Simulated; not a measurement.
# CH5BOSi: one molecule under many settings, part 2 of 2

Gaussian basis; the settings change from run to run.

## (7) r2SCANh/STO-3G

This run has atoms shaken by 0.03 Å, a grid of angular degree 23, finite nuclei, the search for lower states set to light.

The input, in.yaml:

```yaml
crystal:
  periodic: [false, false, false]
  atoms:
    - {symbol: B, position_ang: [-0.812463, 0.483787, -1.029270]}
    - {symbol: O, position_ang: [0.492836, 0.834569, -1.077708]}
    - {symbol: C, position_ang: [1.046152, 0.187997, 0.160467]}
    - {symbol: Si, position_ang: [-0.639495, -0.616404, 0.648557]}
    - {symbol: H, position_ang: [-1.569954, 0.893338, -1.847684]}
    - {symbol: H, position_ang: [1.812877, -0.536882, -0.224529]}
    - {symbol: H, position_ang: [1.496342, 0.909546, 0.766655]}
    - {symbol: H, position_ang: [-0.620765, -2.097123, 0.609036]}
    - {symbol: H, position_ang: [-1.111501, -0.141479, 1.917846]}
basis:
  gaussian: {orbitals: STO-3G, final_grid: {core_spheres: 8, valence_spheres: 7, degree: 23}, nuclear_model: gaussian}
hamiltonian: {xc: {name: r2SCANh}}
scf: {lower_state_search: light}
```

Launch:

```sh
> dft run in.yaml --threads 2 --pin off --events-out ev --progress --plain --max-ram 4352MiB
```

Standard output:

```text
Functional definition: r2SCANh
  name "r2SCANh"
  cite "Bursch, Neugebauer, Ehlert & Grimme, J. Chem. Phys. 156, 134105 (2022) doi:10.1063/5.0086040"
  cite "Furness, Kaplan, Ning, Perdew & Sun, J. Phys. Chem. Lett. 11, 8208 (2020) doi:10.1021/acs.jpclett.0c02405"
  cite "Furness, Kaplan, Ning, Perdew & Sun, J. Phys. Chem. Lett. 11, 9248 (2020) doi:10.1021/acs.jpclett.0c03077"
  parent r2scan
  parameter a = 0.1
  parameter k0 = 0.174
  parameter k1 = 0.065
  parameter a1 = 4.9479
  exchange = (1 - a)*r2scan_x(k0 = k0, k1 = k1, a1 = a1) + a*exact_x
  correlation = r2scan_c
376 factors; integrals over basis functions are off by at most 3.8e-5 eV
mean field evaluation 1: about -11575.7529 eV, gradient 1.4e1 eV
mean field evaluation 2: about -11575.6066 eV, gradient 1.7e1 eV
mean field evaluation 4: about -11576.4298 eV, gradient 6.3e-1 eV
mean field evaluation 8: about -11576.3617 eV, gradient 3.6e-2 eV
mean field -11576.36172157 eV, -425.4234465278 hartree, gradient 1.9e-5 eV, S^2 0.000000; 0 other end points of the search recorded, 0 dependent functions left out
reference -11576.36172501 eV, -425.4234466542 hartree; 19, 19 occupied and 10, 10 virtual orbitals, 376 factors
Total energy: -11576.36172501 eV, -425.4234466542 hartree
```

Run time: 0.65 s. Hardware: 2 threads of Arm Neoverse V1, shared host.

## (8) PBE0/6-31G*

Options: the search for lower states set to light.

The input, in.yaml:

```yaml
crystal:
  periodic: [false, false, false]
  atoms:
    - {symbol: B, position_ang: [-0.846590, 0.497843, -1.024404]}
    - {symbol: O, position_ang: [0.472124, 0.818132, -1.045611]}
    - {symbol: C, position_ang: [1.069966, 0.160420, 0.115661]}
    - {symbol: Si, position_ang: [-0.608902, -0.600570, 0.656411]}
    - {symbol: H, position_ang: [-1.592854, 0.901246, -1.864574]}
    - {symbol: H, position_ang: [1.851888, -0.519991, -0.226131]}
    - {symbol: H, position_ang: [1.517462, 0.918586, 0.760741]}
    - {symbol: H, position_ang: [-0.660173, -2.088595, 0.633957]}
    - {symbol: H, position_ang: [-1.114420, -0.133471, 1.976851]}
basis:
  gaussian: {orbitals: "6-31G*"}
hamiltonian: {xc: {name: PBE0}}
scf: {lower_state_search: light}
output: {forces: true}
```

The command is unchanged.

Standard output:

```text
Functional definition: PBE0
  name "PBE0"
  cite "Adamo & Barone, J. Chem. Phys. 110, 6158 (1999) doi:10.1063/1.478522"
  cite "Perdew, Burke & Ernzerhof, Phys. Rev. Lett. 77, 3865 (1996) doi:10.1103/PhysRevLett.77.3865"
  parent pbe
  parameter a = 0.25
  parameter kappa = 0.804
  parameter beta = 0.06672455060314922
  exchange = (1 - a)*pbe_x(kappa = kappa, mu = beta*pi^2/3) + a*exact_x
  correlation = pbe_c(beta = beta)
737 factors; integrals over basis functions are off by at most 8.7e-4 eV
mean field evaluation 1: about -11707.5954 eV, gradient 3.7e1 eV
mean field evaluation 2: about -11703.1042 eV, gradient 6.0e1 eV
mean field evaluation 4: about -11710.4042 eV, gradient 2.9e0 eV
mean field evaluation 8: about -11710.6467 eV, gradient 1.5e-1 eV
mean field evaluation 16: about -11710.6468 eV, gradient 9.5e-6 eV
mean field -11710.64677178 eV, -430.3583311016 hartree, gradient 9.9e-6 eV, S^2 0.000000; 0 other end points of the search recorded, 0 dependent functions left out
the calculation of the forces begins
reference -11710.64679440 eV, -430.3583319329 hartree; 19, 19 occupied and 55, 55 virtual orbitals, 737 factors
Total energy: -11710.64679440 eV, -430.3583319329 hartree
Atom 0 at    -0.846590     0.497843    -1.024404 Å, force     0.023531    -0.029740     0.051115 eV/Å
Atom 1 at     0.472124     0.818132    -1.045611 Å, force     0.097364     0.075180    -0.076147 eV/Å
Atom 2 at     1.069966     0.160420     0.115661 Å, force    -0.023350     0.036005    -0.059890 eV/Å
Atom 3 at    -0.608902    -0.600570     0.656411 Å, force    -0.186441    -0.074311     0.044247 eV/Å
Atom 4 at    -1.592854     0.901246    -1.864574 Å, force    -0.025853     0.019984    -0.037889 eV/Å
Atom 5 at     1.851888    -0.519991    -0.226131 Å, force     0.073936    -0.038471    -0.036509 eV/Å
Atom 6 at     1.517462     0.918586     0.760741 Å, force     0.049485     0.067249     0.035955 eV/Å
Atom 7 at    -0.660173    -2.088595     0.633957 Å, force     0.004448    -0.065915     0.013510 eV/Å
Atom 8 at    -1.114420    -0.133471     1.976851 Å, force    -0.013120     0.010019     0.065608 eV/Å
Dipole moment:     0.108902    -0.116624     0.207100 e Å
```

Wall time 1.5 s (2 threads of Arm Neoverse V1, shared host).

Largest force 0.206 eV/Å, dipole 1.26 D.

## (9) wB97M-V/6-31++G**

Set apart from the defaults: charge +1, multiplicity 2, relativity set to scalar.

in.yaml, as its differences from that of step 8:

```diff
@@ -13,5 +13,5 @@
 basis:
-  gaussian: {orbitals: "6-31G*"}
-hamiltonian: {xc: {name: PBE0}}
-scf: {lower_state_search: light}
-output: {forces: true}
+  gaussian: {orbitals: "6-31++G**"}
+total_charge: 1
+magnetization: {spin_polarized: true, initial_magnetization: 1}
+hamiltonian: {xc: {name: wB97M-V}, pseudopotentials: {relativity: scalar}}
```

Same command.

Standard output:

```text
Functional definition: wB97M-V
  name "wB97M-V"
  cite "Mardirossian & Head-Gordon, J. Chem. Phys. 144, 214110 (2016) doi:10.1063/1.4952647"
  cite "Becke, J. Chem. Phys. 107, 8554 (1997) doi:10.1063/1.475007"
  cite "Vydrov & Van Voorhis, J. Chem. Phys. 133, 244103 (2010) doi:10.1063/1.3521275"
  # Of w^i u^j: cxij and so on, Table III.
  parameter omega = 0.3/bohr
  parameter cx = 0.15
  parameter cx01 = 1.007
  parameter cx10 = 0.259
  parameter css00 = 0.443
  parameter css04 = -1.437
  parameter css10 = -4.535
  parameter css20 = -3.390
  parameter css43 = 4.278
  parameter cos00 = 1.000
  parameter cos10 = 1.358
  parameter cos20 = 2.924
  parameter cos21 = -8.812
  parameter cos60 = -1.390
  parameter cos61 = 9.142
  parameter b = 6.0
  parameter c = 0.01
  gx(w, u) = 1 - cx + cx01*u + cx10*w
  gss(w, u) = css00 + css04*u^4 + css10*w + css20*w^2 + css43*w^4*u^3
  gos(w, u) = cos00 + cos10*w + (cos20 + cos21*u)*w^2 + (cos60 + cos61*u)*w^6
  exchange = spin_sum(e_x_unif_sr(omega)*gx(b97_w, b97_u_x)) + cx*exact_x_sr(omega) + exact_x_lr(omega)
  correlation = spin_sum(e_c_pw_mod_same_spin*gss(b97_w, b97_u_same))
      + integral(e_c_pw_mod_opposite_spin*gos(b97_w_opposite, b97_u_opposite)) + vv10(b, c)
1064 factors; their error is unknown
291 factors; integrals over basis functions are off by at most 1.7e-5 eV
mean field evaluation 1: about -11712.1124 eV, gradient 5.1e1 eV
mean field evaluation 2: about -11690.8297 eV, gradient 8.9e1 eV
mean field evaluation 4: about -11723.2689 eV, gradient 4.0e0 eV
mean field evaluation 8: about -11723.3500 eV, gradient 1.0e-1 eV
mean field evaluation 16: about -11723.3468 eV, gradient 3.7e-3 eV
mean field evaluation 32: about -11723.3468 eV, gradient 3.7e-5 eV
mean field -11723.34682641 eV, -430.8250495007 hartree, gradient 3.7e-5 eV, S^2 0.751783; 2 other end points of the search recorded, 0 dependent functions left out
reference -11723.34690996 eV, -430.8250525712 hartree; 19, 18 occupied and 91, 92 virtual orbitals, 1064 factors
Total energy: -11723.34690996 eV, -430.8250525712 hartree
Relativity: scalar
```

Wall time 36 s (2 threads of Arm Neoverse V1, shared host); peak memory 0.57 GiB.

⟨S²⟩ 0.752.

## (10) wB97X-V/x2c-TZVPPall

Options: multiplicity 3, restricted open-shell orbitals, high accuracy.

in.yaml, as its differences from that of step 9:

```diff
@@ -13,5 +13,5 @@
 basis:
-  gaussian: {orbitals: "6-31++G**"}
-total_charge: 1
-magnetization: {spin_polarized: true, initial_magnetization: 1}
-hamiltonian: {xc: {name: wB97M-V}, pseudopotentials: {relativity: scalar}}
+  gaussian: {orbitals: x2c-TZVPPall}
+magnetization: {spin_polarized: false, initial_magnetization: 2}
+hamiltonian: {xc: {name: wB97X-V}}
+accuracy: high
```

Same command.

Standard output:

```text
Functional definition: wB97X-V
  name "wB97X-V"
  cite "Mardirossian & Head-Gordon, Phys. Chem. Chem. Phys. 16, 9904 (2014) doi:10.1039/C3CP54374A"
  cite "Becke, J. Chem. Phys. 107, 8554 (1997) doi:10.1063/1.475007"
  cite "Vydrov & Van Voorhis, J. Chem. Phys. 133, 244103 (2010) doi:10.1063/1.3521275"
  parameter omega = 0.3/bohr
  parameter cx = 0.167
  parameter cx1 = 0.603
  parameter cx2 = 1.194
  parameter css0 = 0.556
  parameter css1 = -0.257
  parameter cos0 = 1.219
  parameter cos1 = -1.850
  parameter b = 6.0
  parameter c = 0.01
  exchange = spin_sum(e_x_unif_sr(omega)*poly(b97_u_x, 1 - cx, cx1, cx2)) + cx*exact_x_sr(omega) + exact_x_lr(omega)
  correlation = spin_sum(e_c_pw_same_spin*poly(b97_u_same, css0, css1))
      + integral(e_c_pw_opposite_spin*poly(b97_u_opposite, cos0, cos1)) + vv10(b, c)
3595 factors; integrals over basis functions are off by at most 3.5e-9 eV
462 factors; integrals over basis functions are off by at most 1.4e-9 eV
mean field evaluation 1: about -11728.7663 eV, gradient 4.2e1 eV
mean field evaluation 2: about -11728.8872 eV, gradient 4.2e1 eV
mean field evaluation 4: about -11732.3629 eV, gradient 1.3e1 eV
mean field evaluation 8: about -11732.7203 eV, gradient 9.0e-1 eV
mean field evaluation 16: about -11732.7252 eV, gradient 3.0e-3 eV
mean field evaluation 32: about -11732.7252 eV, gradient 3.2e-8 eV
mean field -11732.72518498 eV, -431.1696978212 hartree, gradient 3.2e-8 eV, S^2 2.000000; 0 other end points of the search recorded, 0 dependent functions left out
reference -11732.72518489 eV, -431.1696978181 hartree; 20, 18 occupied and 185, 187 virtual orbitals, 3595 factors
Total energy: -11732.72518489 eV, -431.1696978181 hartree
Relativity: scalar
```

Run time: 93 s. Hardware: 2 threads of Arm Neoverse V1, shared host; peak memory 1.7 GiB.

## (11) All runs side by side

| level | charge | multiplicity | geometry | functions | energy (eV) | time |
| --- | --- | --- | --- | --- | --- | --- |
| RPBE/ANO-RCC-VTZP | 0 | 3 | relaxed | 194 | -11735.173 | 21 s |
| SPW92/6-31G | 0 | 1 | relaxed | 50 | -11651.821 | 0.8 s |
| PBE-QIDH/x2c-TZVPPall | 0 | 1 | relaxed | 205 | -11728.411 | 6.5 s |
| wB97X-V/STO-3G | 0 | 1 | scaled, point charge | 29 | -11576.552 | 2.6 s |
| RPBE/6-31G | 0 | 1 | relaxed | 50 | -11715.882 | 1 s |
| r2SCANh/STO-3G | 0 | 1 | shaken | 29 | -11576.362 | 0.65 s |
| PBE0/6-31G* | 0 | 1 | relaxed | 74 | -11710.647 | 1.5 s |
| wB97M-V/6-31++G** | 1 | 2 | relaxed | 110 | -11723.347 | 36 s |
| wB97X-V/x2c-TZVPPall | 0 | 3 | relaxed | 205 | -11732.725 | 93 s |

## (12) Summary of results

What follows sums up all 2 parts.

| quantity | value |
| --- | --- |
| runs | 9 |
| quickest | r2SCANh/STO-3G, 0.65 s |
| slowest | wB97X-V/x2c-TZVPPall, 93 s |
| spread of total energies, same state and geometry | 76.6 eV |
| dipole, same state and geometry | 1.26 to 1.54 D |

What this shows: Run time spans a factor of 142, from r2SCANh/STO-3G to wB97X-V/x2c-TZVPPall. The jobs differ in tasks and options as well as level. The totals spread over 77 eV; they can't be compared across methods or bases. Some of these runs are scalar-relativistic and others not, which shifts the totals of all-electron atoms past neon by eV; core potentials, where a basis has them, take the core out of the total altogether. At the PBE0-D4/def2-TZVP geometry and in the same state, runs without warnings or point charges leave forces up to 2.32 eV/Å (RPBE/6-31G). At that geometry and state the dipole changes by 22 % between the lowest and highest value.
